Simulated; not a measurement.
**Sr⁺ in [Kr] 5s1: an all-electron calculation**

What are the levels of the strontium ion Sr+, how large are its shells, and how does its energy divide?

Method: scalar-relativistic Kohn-Sham, PBEsol, spin-polarised, spherical densities, finite nucleus; open shells are filled with parallel spins first. Code: a radial shooting solver on a logarithmic mesh, Libxc functionals.

**1. The atom as given**

```
element            : strontium (Z = 38)
charge             : +1
electrons          : 37
configuration      : [Kr] 5s1
nuclear rms radius : 4.224 fm
```

The outer shells:

Sr⁺
```
[Kr] core
5s [↑ ]
```

**2. The run**

The run's settings:

```text
Z 38
configuration [Kr] 5s1 4d0 5p0 6s0 4f0
relativity scalar-relativistic
functional pbe_sol,pbe_sol
spin polarised
nucleus finite rms 4.224 fm
c 137.035999084
```

**Question.** What will this run give?

As calculated:

| quantity | value |
| --- | --- |
| total energy | -3177.33510 hartree |
| exchange-correlation share of it | 3.24 % |
| −T/E | 1.0254 |
| highest occupied level | 5s up, -8.717 eV |
| most extended occupied level | 5s up, <r> = 3.85 bohr |
| radius at density 0.001 e/bohr³ | 4.47 bohr |
| maxima of the radial density | 3 |
| ionisation energy, NIST | 11.030 (exp.) eV |

**Reading.** The radial density shows 3 maxima for 5 occupied principal shells; where shells overlap, one shows as a shoulder or not at all. −T/E is 1.025: with relativity the kinetic term as defined here no longer equals −E. Minus the highest eigenvalue, 8.717 eV, is 79 % of the tabulated ionisation energy (11.030 eV); the potential of a semilocal functional falls off too fast, so its top eigenvalue is too shallow. 

**Sources of the measured values.**

NIST reports: ionisation energy of Sr⁺ 11.0303 eV.

Run time: the run behind this needed 0.22 s of wall time on one thread (processor not recorded).
